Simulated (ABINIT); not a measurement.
ZnCdO2:

```
Cd Zn O
1.0
     3.44643    0.00000    0.00000
    -1.72322    2.98470    0.00000
     0.00000    0.00000    5.70527
Cd Zn O
1 1 2
Direct
  0.66667 0.33333 0.49044
  0.00000 0.00000 0.99694
  0.00000 0.00000 0.65063
  0.66667 0.33333 0.09799
```

The cell comes from a database or a generator and needn't be the stable form of this composition.

- Program: ABINIT 10.8.3 (patched build)
- Task: relaxation of cell and atoms
- Functional: PBEsol
- Potentials or basis: PseudoDojo NC SR PBEsol v0.4.1 standard
- Cutoff: 1388 eV
- k mesh: 5 × 5 × 3
- Occupations: fermi-dirac, width 0.05 eV
- Spin: no spin polarisation

At the start: pressure -6.5 GPa; volume 14.67 Å³/atom.

**Question.** Where does the relaxation end?

**Answer.** Over 14 steps the energy falls by 18.7 meV/atom and the volume is 13.79 Å³/atom (-6.0 %); space group P3m1 (No. 156, to 0.05 Å).

The path:
```
step  energy change (eV)  largest force (eV/Å)  pressure (GPa)  volume (Å³)
   1              0.0000                0.1193           -6.49        58.69
   2             -0.0402                0.0505           -4.53        57.53
   3             -0.0729                0.1147            0.44        55.08
   4             -0.0735                0.0920           -0.05        55.28
   5             -0.0738                0.0747           -0.16        55.31
   6             -0.0744                0.0381           -0.21        55.28
   7             -0.0745                0.0365           -0.08        55.21
   8             -0.0745                0.0328            0.02        55.16
   9             -0.0746                0.0237            0.07        55.13
  10             -0.0746                0.0151            0.08        55.12
  11             -0.0746                0.0181            0.05        55.13
  12             -0.0747                0.0201            0.00        55.16
  13             -0.0747                0.0144           -0.04        55.17
  14             -0.0747                0.0076           -0.04        55.17
```

Final structure:
```
Cd Zn O
1.0
     3.36927    0.00000    0.00000
    -1.68464    2.91788    0.00000
     0.00000    0.00000    5.61167
Cd Zn O
1 1 2
Direct
  0.66667 0.33333 0.48845
  0.00000 0.00000 0.99696
  0.00000 0.00000 0.65238
  0.66667 0.33333 0.09822
```

Caveat: the k mesh is coarse (spacing up to 0.42 Å⁻¹), so the values aren't converged.

Cost: the PBEsol cell relaxation behind this (4 atoms in its input) took 11 min of wall time on 4 MPI ranks of Arm Neoverse V1. Command: `mpirun --bind-to none -np 4 abinit run.abi > log 2>&1`. The host was shared with other jobs, which can slow a run.
